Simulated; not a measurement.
**Ionising polonium step by step, Po⁶³⁺ to Po⁸³⁺**

One table from this session's results is given with a row withheld; the runs are named, their logs left out.

The numbers are computed with a radial shooting solver on a logarithmic mesh, Libxc functionals (scalar-relativistic Kohn-Sham, r2SCAN, spin-polarised, spherical densities, finite nucleus; open shells are filled with parallel spins first), except any that are marked as measured or tabulated.

## The system

```
element             : polonium (Z = 84)
charges             : 63 to 83
first configuration : [Ar] 3d3
last configuration  : 1s1
```

The outer shells:

Po⁶³⁺
```
[Ar] core
3d [↑ ][↑ ][↑ ][  ][  ]
```

Po⁸³⁺
```
1s [↑ ]
```

The first run:

The run's settings:

```text
Z 84
configuration [Ar] 3d3 4s0 4p0
relativity scalar-relativistic
functional r2scan,r2scan
spin polarised
nucleus finite rms 5.5628 fm
c 137.035999084
```

Steps of the session up to this table: Po⁶³⁺, [Ar] 3d3.

One of the session's tables, all rows but one given; the rest of the session is left out.

From the orbitals of this run (lengths in bohr):

| level | <r> | outermost maximum (interpolated) | 90 % within | nodes |
| --- | --- | --- | --- | --- |
| 3p up | 0.1605 | 0.150 | 0.238 | 1 |
| 3p down | 0.1608 | 0.151 | 0.239 | 1 |
| 3d up | 0.1431 | 0.121 | 0.218 | 0 |
| 3d down | 0.1435 | 0.121 | 0.219 | 0 |
| 4s up | 0.3062 | 0.307 | 0.432 | 3 |
| 4s down | 0.3066 | 0.307 | 0.433 | 3 |
| 4p up | 0.3129 | 0.315 | 0.446 | 2 |
| 4p down | ? | ? | ? | ? |

Q: Estimate the row for 4p down from the others.

The run gave: <r>: 0.3134; outermost maximum (interpolated): 0.315; 90 % within: 0.447; nodes: 2. In the column «<r>» it is the highest.

Caveats from the session: Open shells are spherical and high-spin; term and fine-structure splittings are not resolved.

Time and hardware: 21 timed runs behind this took 0.02 to 0.13 s of wall time each (median 0.08 s), on one thread (processor not recorded).
